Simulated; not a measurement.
# SiGeO (triplet): wB97M-V, HSE06, B2PLYP, RPA-PBE over vertical spin and charge gaps and displaced geometries, cc-pVDZ, part 2 of 3

Gaussian basis; cc-pVDZ, all electrons in the functionals, frozen cores in the correlation of double hybrids and RPA. Earlier steps stand in the parts before.

## (8) wB97M-V, displaced geometry v2

File in.yaml:

```yaml
crystal:
  periodic: [false, false, false]
  atoms:
    - {symbol: Ge, position_ang: [0.084376, 0.005225, 2.056198]}
    - {symbol: Si, position_ang: [-0.080498, 0.013599, -0.267109]}
    - {symbol: O, position_ang: [-0.003878, -0.018825, -1.789089]}
basis:
  gaussian: {orbitals: cc-pVDZ}
magnetization: {spin_polarized: true, initial_magnetization: 2}
hamiltonian: {xc: {name: wB97M-V}}
output: {forces: true, orbitals: {seedname: orbitals}}
```

Command:

```sh
> dft run in.yaml --threads 1 --pin off --events-out ev --progress --plain --max-ram 2393MiB
```

The log of the run:

```text
Functional definition: wB97M-V
  name "wB97M-V"
  cite "Mardirossian & Head-Gordon, J. Chem. Phys. 144, 214110 (2016) doi:10.1063/1.4952647"
  cite "Becke, J. Chem. Phys. 107, 8554 (1997) doi:10.1063/1.475007"
  cite "Vydrov & Van Voorhis, J. Chem. Phys. 133, 244103 (2010) doi:10.1063/1.3521275"
  # Of w^i u^j: cxij and so on, Table III.
  parameter omega = 0.3/bohr
  parameter cx = 0.15
  parameter cx01 = 1.007
  parameter cx10 = 0.259
  parameter css00 = 0.443
  parameter css04 = -1.437
  parameter css10 = -4.535
  parameter css20 = -3.390
  parameter css43 = 4.278
  parameter cos00 = 1.000
  parameter cos10 = 1.358
  parameter cos20 = 2.924
  parameter cos21 = -8.812
  parameter cos60 = -1.390
  parameter cos61 = 9.142
  parameter b = 6.0
  parameter c = 0.01
  gx(w, u) = 1 - cx + cx01*u + cx10*w
  gss(w, u) = css00 + css04*u^4 + css10*w + css20*w^2 + css43*w^4*u^3
  gos(w, u) = cos00 + cos10*w + (cos20 + cos21*u)*w^2 + (cos60 + cos61*u)*w^6
  exchange = spin_sum(e_x_unif_sr(omega)*gx(b97_w, b97_u_x)) + cx*exact_x_sr(omega) + exact_x_lr(omega)
  correlation = spin_sum(e_c_pw_mod_same_spin*gss(b97_w, b97_u_same))
      + integral(e_c_pw_mod_opposite_spin*gos(b97_w_opposite, b97_u_opposite)) + vv10(b, c)
643 factors; integrals over basis functions are off by at most 6.3e-4 eV
169 factors; integrals over basis functions are off by at most 9.3e-6 eV
mean field evaluation 1: about -66429.0570 eV, gradient 4.1e1 eV
mean field evaluation 2: about -66369.1545 eV, gradient 1.2e2 eV
mean field evaluation 4: about -66436.5232 eV, gradient 2.6e0 eV
mean field evaluation 8: about -66436.6109 eV, gradient 1.0e-1 eV
mean field evaluation 16: about -66436.6112 eV, gradient 1.2e-3 eV
mean field -66436.61123072 eV, -2441.5004303763 hartree, gradient 3.9e-5 eV, S^2 2.006428; 0 other end points of the search recorded, 0 dependent functions left out
the calculation of the forces begins
reference -66436.61126157 eV, -2441.5004315101 hartree; 28, 26 occupied and 31, 33 virtual orbitals, 643 factors
Total energy: -66436.61126157 eV, -2441.5004315101 hartree
Atom 0 at     0.084376     0.005225     2.056198 Å, force    -0.041091     0.011882     0.314127 eV/Å
Atom 1 at    -0.080498     0.013599    -0.267109 Å, force     0.105398    -0.018017     0.330474 eV/Å
Atom 2 at    -0.003878    -0.018825    -1.789089 Å, force    -0.064307     0.006135    -0.644601 eV/Å
Dipole moment:    -0.038680     0.013782     0.532523 e Å
```

It took 17 s on 1 thread of Arm Neoverse V1, shared host.

From the report: ⟨S²⟩ of the determinant 2.006 (pure triplet: 2.00).

From charge 0, triplet: 0.0 kcal/mol.

## (9) HSE06, charge 0, triplet

File in.yaml:

```yaml
crystal:
  periodic: [false, false, false]
  atoms:
    - {symbol: Ge, position_ang: [0.000000, 0.000000, 2.061200]}
    - {symbol: Si, position_ang: [0.000000, 0.000000, -0.273700]}
    - {symbol: O, position_ang: [0.000000, 0.000000, -1.787500]}
basis:
  gaussian: {orbitals: cc-pVDZ}
magnetization: {spin_polarized: true, initial_magnetization: 2}
hamiltonian: {xc: {name: HSE06}}
```

Launched as before.

The log of the run, cut to the lines that bear on the results:

```text
Functional definition: HSE06
  name "HSE06"
  cite "Heyd, Scuseria & Ernzerhof, J. Chem. Phys. 118, 8207 (2003) doi:10.1063/1.1564060"
  cite "Krukau, Vydrov, Izmaylov & Scuseria, J. Chem. Phys. 125, 224106 (2006) doi:10.1063/1.2404663"
  cite "Heyd & Scuseria, J. Chem. Phys. 120, 7274 (2004) doi:10.1063/1.1668634"
  cite "Ernzerhof & Perdew, J. Chem. Phys. 109, 3313 (1998) doi:10.1063/1.476928"
[...]
643 factors; integrals over basis functions are off by at most 6.4e-4 eV
58 factors; integrals over basis functions are off by at most 5.5e-7 eV
[...]
mean field -66427.78995664 eV, -2441.1762545333 hartree, gradient 2.4e-5 eV, S^2 2.005686; 0 other end points of the search recorded, 0 dependent functions left out
reference -66427.78998560 eV, -2441.1762555975 hartree; 28, 26 occupied and 31, 33 virtual orbitals, 643 factors
Total energy: -66427.78998560 eV, -2441.1762555975 hartree
```

Wall time 3.5 s (1 thread of Arm Neoverse V1, shared host).

From the report: ⟨S²⟩ of the determinant 2.006 (pure triplet: 2.00).

## (10) HSE06, charge 1, doublet

in.yaml: that of step 9 with these lines changed.

```diff
@@ -8,3 +8,4 @@
   gaussian: {orbitals: cc-pVDZ}
-magnetization: {spin_polarized: true, initial_magnetization: 2}
+total_charge: 1
+magnetization: {spin_polarized: true, initial_magnetization: 1}
 hamiltonian: {xc: {name: HSE06}}
```

Launched as before.

The log of the run, cut to the lines that bear on the results:

```text
Functional definition: HSE06
  name "HSE06"
  cite "Heyd, Scuseria & Ernzerhof, J. Chem. Phys. 118, 8207 (2003) doi:10.1063/1.1564060"
  cite "Krukau, Vydrov, Izmaylov & Scuseria, J. Chem. Phys. 125, 224106 (2006) doi:10.1063/1.2404663"
  cite "Heyd & Scuseria, J. Chem. Phys. 120, 7274 (2004) doi:10.1063/1.1668634"
  cite "Ernzerhof & Perdew, J. Chem. Phys. 109, 3313 (1998) doi:10.1063/1.476928"
[...]
641 factors; integrals over basis functions are off by at most 6.4e-4 eV
58 factors; integrals over basis functions are off by at most 5.5e-7 eV
[...]
mean field -66419.13115249 eV, -2440.8580493500 hartree, gradient 1.9e-5 eV, S^2 0.753487; 1 other end points of the search recorded, 0 dependent functions left out
reference -66419.13118202 eV, -2440.8580504352 hartree; 27, 26 occupied and 32, 33 virtual orbitals, 641 factors
Total energy: -66419.13118202 eV, -2440.8580504352 hartree
```

Wall time 5.5 s (1 thread of Arm Neoverse V1, shared host).

From the report: ⟨S²⟩ of the determinant 0.753 (pure doublet: 0.75).

From charge 0, triplet: +199.7 kcal/mol.

## (11) HSE06, displaced geometry v2

File in.yaml:

```yaml
crystal:
  periodic: [false, false, false]
  atoms:
    - {symbol: Ge, position_ang: [0.084376, 0.005225, 2.056198]}
    - {symbol: Si, position_ang: [-0.080498, 0.013599, -0.267109]}
    - {symbol: O, position_ang: [-0.003878, -0.018825, -1.789089]}
basis:
  gaussian: {orbitals: cc-pVDZ}
magnetization: {spin_polarized: true, initial_magnetization: 2}
hamiltonian: {xc: {name: HSE06}}
```

The command is unchanged.

The log of the run, cut to the lines that bear on the results:

```text
Functional definition: HSE06
  name "HSE06"
  cite "Heyd, Scuseria & Ernzerhof, J. Chem. Phys. 118, 8207 (2003) doi:10.1063/1.1564060"
  cite "Krukau, Vydrov, Izmaylov & Scuseria, J. Chem. Phys. 125, 224106 (2006) doi:10.1063/1.2404663"
  cite "Heyd & Scuseria, J. Chem. Phys. 120, 7274 (2004) doi:10.1063/1.1668634"
  cite "Ernzerhof & Perdew, J. Chem. Phys. 109, 3313 (1998) doi:10.1063/1.476928"
[...]
643 factors; integrals over basis functions are off by at most 6.3e-4 eV
59 factors; integrals over basis functions are off by at most 5.1e-7 eV
[...]
mean field -66427.79433873 eV, -2441.1764155720 hartree, gradient 8.4e-5 eV, S^2 2.005898; 0 other end points of the search recorded, 0 dependent functions left out
reference -66427.79436788 eV, -2441.1764166432 hartree; 28, 26 occupied and 31, 33 virtual orbitals, 643 factors
Total energy: -66427.79436788 eV, -2441.1764166432 hartree
```

Wall time 3.5 s (1 thread of Arm Neoverse V1, shared host).

From the report: ⟨S²⟩ of the determinant 2.006 (pure triplet: 2.00).

From charge 0, triplet: -0.1 kcal/mol.

## (12) B2PLYP, charge 0, triplet

File in.yaml:

```yaml
crystal:
  periodic: [false, false, false]
  atoms:
    - {symbol: Ge, position_ang: [0.000000, 0.000000, 2.061200]}
    - {symbol: Si, position_ang: [0.000000, 0.000000, -0.273700]}
    - {symbol: O, position_ang: [0.000000, 0.000000, -1.787500]}
basis:
  gaussian: {orbitals: cc-pVDZ}
magnetization: {spin_polarized: true, initial_magnetization: 2}
hamiltonian: {xc: {name: B2PLYP}}
correlation: {electrons: outside_noble_gas}
```

Launched as before.

The log of the run, cut to the lines that bear on the results:

```text
Functional definition: B2PLYP
  name "B2PLYP"
  cite "Grimme, J. Chem. Phys. 124, 034108 (2006) doi:10.1063/1.2148954"
  cite "Becke, Phys. Rev. A 38, 3098 (1988) doi:10.1103/PhysRevA.38.3098"
  cite "Lee, Yang & Parr, Phys. Rev. B 37, 785 (1988) doi:10.1103/PhysRevB.37.785"
[...]
643 factors; integrals over basis functions are off by at most 6.4e-4 eV
[...]
mean field -66421.18455557 eV, -2440.9335105214 hartree, gradient 7.0e-6 eV, S^2 2.010350; 0 other end points of the search recorded, 0 dependent functions left out
20 core orbitals not correlated: weight in the atoms' cores, before any rotation towards them, 0.999 or more for the frozen orbitals, at most 0.000 for the correlated occupied ones
reference -66421.18467693 eV, -2440.9335149810 hartree; 8, 6 occupied and 31, 33 virtual orbitals, 643 factors
second order -11.71337273 eV of doubles, -0.00000000 eV of singles
Total energy: -66424.34728756 eV, -2441.0497387783 hartree
```

Run time: 6.5 s. Hardware: 1 thread of Arm Neoverse V1, shared host.

From the report: ⟨S²⟩ of the determinant 2.010 (pure triplet: 2.00).

## (13) B2PLYP, charge 0, singlet

in.yaml: that of step 12 with these lines changed.

```diff
@@ -8,3 +8,3 @@
   gaussian: {orbitals: cc-pVDZ}
-magnetization: {spin_polarized: true, initial_magnetization: 2}
+magnetization: {spin_polarized: true, initial_magnetization: 0}
 hamiltonian: {xc: {name: B2PLYP}}
```

Same command.

The log of the run, cut to the lines that bear on the results:

```text
Functional definition: B2PLYP
  name "B2PLYP"
  cite "Grimme, J. Chem. Phys. 124, 034108 (2006) doi:10.1063/1.2148954"
  cite "Becke, Phys. Rev. A 38, 3098 (1988) doi:10.1103/PhysRevA.38.3098"
  cite "Lee, Yang & Parr, Phys. Rev. B 37, 785 (1988) doi:10.1103/PhysRevB.37.785"
[...]
643 factors; integrals over basis functions are off by at most 6.4e-4 eV
[...]
mean field -66420.95915374 eV, -2440.9252271568 hartree, gradient 2.5e-6 eV, S^2 1.009242; 8 other end points of the search recorded, 0 dependent functions left out
20 core orbitals not correlated: weight in the atoms' cores, before any rotation towards them, 1.000 or more for the frozen orbitals, at most 0.000 for the correlated occupied ones
reference -66420.95927451 eV, -2440.9252315952 hartree; 7, 7 occupied and 32, 32 virtual orbitals, 643 factors
second order -11.75609077 eV of doubles, -0.00000000 eV of singles
Total energy: -66424.13341902 eV, -2441.0418792544 hartree
```

It took 17 s on 1 thread of Arm Neoverse V1, shared host.

From the report: ⟨S²⟩ of the determinant 1.009 (pure singlet: 0.00). The determinant is far from a pure spin state, so its energy mixes those of several spin states (harmless only where they are near-degenerate, as at dissociation).

From charge 0, triplet: +4.9 kcal/mol.

## (14) B2PLYP, charge 0, quintet

in.yaml: that of step 13 with these lines changed.

```diff
@@ -8,3 +8,3 @@
   gaussian: {orbitals: cc-pVDZ}
-magnetization: {spin_polarized: true, initial_magnetization: 0}
+magnetization: {spin_polarized: true, initial_magnetization: 4}
 hamiltonian: {xc: {name: B2PLYP}}
```

The command is unchanged.

The log of the run, cut to the lines that bear on the results:

```text
Functional definition: B2PLYP
  name "B2PLYP"
  cite "Grimme, J. Chem. Phys. 124, 034108 (2006) doi:10.1063/1.2148954"
  cite "Becke, Phys. Rev. A 38, 3098 (1988) doi:10.1103/PhysRevA.38.3098"
  cite "Lee, Yang & Parr, Phys. Rev. B 37, 785 (1988) doi:10.1103/PhysRevB.37.785"
[...]
643 factors; integrals over basis functions are off by at most 6.4e-4 eV
[...]
mean field -66416.71762695 eV, -2440.7693539221 hartree, gradient 7.3e-6 eV, S^2 6.005162; 9 other end points of the search recorded, 0 dependent functions left out
20 core orbitals not correlated: weight in the atoms' cores, before any rotation towards them, 0.999 or more for the frozen orbitals, at most 0.000 for the correlated occupied ones
reference -66416.71774732 eV, -2440.7693583458 hartree; 9, 5 occupied and 30, 34 virtual orbitals, 643 factors
second order -11.79421107 eV of doubles, -0.00000000 eV of singles
Total energy: -66419.90218431 eV, -2440.8863842466 hartree
```

Wall time 19 s (1 thread of Arm Neoverse V1, shared host).

From the report: ⟨S²⟩ of the determinant 6.005 (pure quintet: 6.00).

From charge 0, triplet: +102.5 kcal/mol.

## (15) B2PLYP, charge 1, doublet

in.yaml: that of step 14 with these lines changed.

```diff
@@ -8,3 +8,4 @@
   gaussian: {orbitals: cc-pVDZ}
-magnetization: {spin_polarized: true, initial_magnetization: 4}
+total_charge: 1
+magnetization: {spin_polarized: true, initial_magnetization: 1}
 hamiltonian: {xc: {name: B2PLYP}}
```

The command is unchanged.

The log of the run, cut to the lines that bear on the results:

```text
Functional definition: B2PLYP
  name "B2PLYP"
  cite "Grimme, J. Chem. Phys. 124, 034108 (2006) doi:10.1063/1.2148954"
  cite "Becke, Phys. Rev. A 38, 3098 (1988) doi:10.1103/PhysRevA.38.3098"
  cite "Lee, Yang & Parr, Phys. Rev. B 37, 785 (1988) doi:10.1103/PhysRevB.37.785"
[...]
641 factors; integrals over basis functions are off by at most 6.4e-4 eV
[...]
mean field -66412.81615461 eV, -2440.6259774585 hartree, gradient 7.7e-6 eV, S^2 0.756193; 4 other end points of the search recorded, 0 dependent functions left out
20 core orbitals not correlated: weight in the atoms' cores, before any rotation towards them, 1.000 or more for the frozen orbitals, at most 0.000 for the correlated occupied ones
reference -66412.81627642 eV, -2440.6259819346 hartree; 7, 6 occupied and 32, 33 virtual orbitals, 641 factors
second order -11.83289703 eV of doubles, -0.00000000 eV of singles
Total energy: -66416.01115861 eV, -2440.7433916898 hartree
```

Wall time 7.5 s (1 thread of Arm Neoverse V1, shared host).

From the report: ⟨S²⟩ of the determinant 0.756 (pure doublet: 0.75).

From charge 0, triplet: +192.2 kcal/mol.

## (16) B2PLYP, charge 1, quartet

in.yaml: that of step 15 with these lines changed.

```diff
@@ -9,3 +9,3 @@
 total_charge: 1
-magnetization: {spin_polarized: true, initial_magnetization: 1}
+magnetization: {spin_polarized: true, initial_magnetization: 3}
 hamiltonian: {xc: {name: B2PLYP}}
```

Launched as before.

The log of the run, cut to the lines that bear on the results:

```text
Functional definition: B2PLYP
  name "B2PLYP"
  cite "Grimme, J. Chem. Phys. 124, 034108 (2006) doi:10.1063/1.2148954"
  cite "Becke, Phys. Rev. A 38, 3098 (1988) doi:10.1103/PhysRevA.38.3098"
  cite "Lee, Yang & Parr, Phys. Rev. B 37, 785 (1988) doi:10.1103/PhysRevB.37.785"
[...]
643 factors; integrals over basis functions are off by at most 6.4e-4 eV
[...]
mean field -66410.76397695 eV, -2440.5505613203 hartree, gradient 5.7e-6 eV, S^2 3.780278; 6 other end points of the search recorded, 0 dependent functions left out
20 core orbitals not correlated: weight in the atoms' cores, before any rotation towards them, 0.999 or more for the frozen orbitals, at most 0.000 for the correlated occupied ones
reference -66410.76409785 eV, -2440.5505657634 hartree; 8, 5 occupied and 31, 34 virtual orbitals, 643 factors
second order -11.59658077 eV of doubles, -0.00000000 eV of singles
Total energy: -66413.89517466 eV, -2440.6656307138 hartree
```

Run time: 10 s. Hardware: 1 thread of Arm Neoverse V1, shared host.

From the report: ⟨S²⟩ of the determinant 3.780 (pure quartet: 3.75).

From charge 0, triplet: +241.0 kcal/mol.

## (17) B2PLYP, displaced geometry v1

File in.yaml:

```yaml
crystal:
  periodic: [false, false, false]
  atoms:
    - {symbol: Ge, position_ang: [-0.015433, -0.009008, 2.082840]}
    - {symbol: Si, position_ang: [-0.016266, -0.025151, -0.263213]}
    - {symbol: O, position_ang: [0.031698, 0.034159, -1.819627]}
basis:
  gaussian: {orbitals: cc-pVDZ}
magnetization: {spin_polarized: true, initial_magnetization: 2}
hamiltonian: {xc: {name: B2PLYP}}
correlation: {electrons: outside_noble_gas}
```

Same command.

The log of the run, cut to the lines that bear on the results:

```text
Functional definition: B2PLYP
  name "B2PLYP"
  cite "Grimme, J. Chem. Phys. 124, 034108 (2006) doi:10.1063/1.2148954"
  cite "Becke, Phys. Rev. A 38, 3098 (1988) doi:10.1103/PhysRevA.38.3098"
  cite "Lee, Yang & Parr, Phys. Rev. B 37, 785 (1988) doi:10.1103/PhysRevB.37.785"
[...]
643 factors; integrals over basis functions are off by at most 6.5e-4 eV
[...]
mean field -66421.15760035 eV, -2440.9325199353 hartree, gradient 3.6e-6 eV, S^2 2.012174; 0 other end points of the search recorded, 0 dependent functions left out
20 core orbitals not correlated: weight in the atoms' cores, before any rotation towards them, 0.999 or more for the frozen orbitals, at most 0.000 for the correlated occupied ones
reference -66421.15772235 eV, -2440.9325244187 hartree; 8, 6 occupied and 31, 33 virtual orbitals, 643 factors
second order -11.98179195 eV of doubles, -0.00000000 eV of singles
Total energy: -66424.39280618 eV, -2441.0514115565 hartree
```

Run time: 6 s. Hardware: 1 thread of Arm Neoverse V1, shared host.

From the report: ⟨S²⟩ of the determinant 2.012 (pure triplet: 2.00).

From charge 0, triplet: -1.0 kcal/mol.

(Part 2 of 3 ends here.)
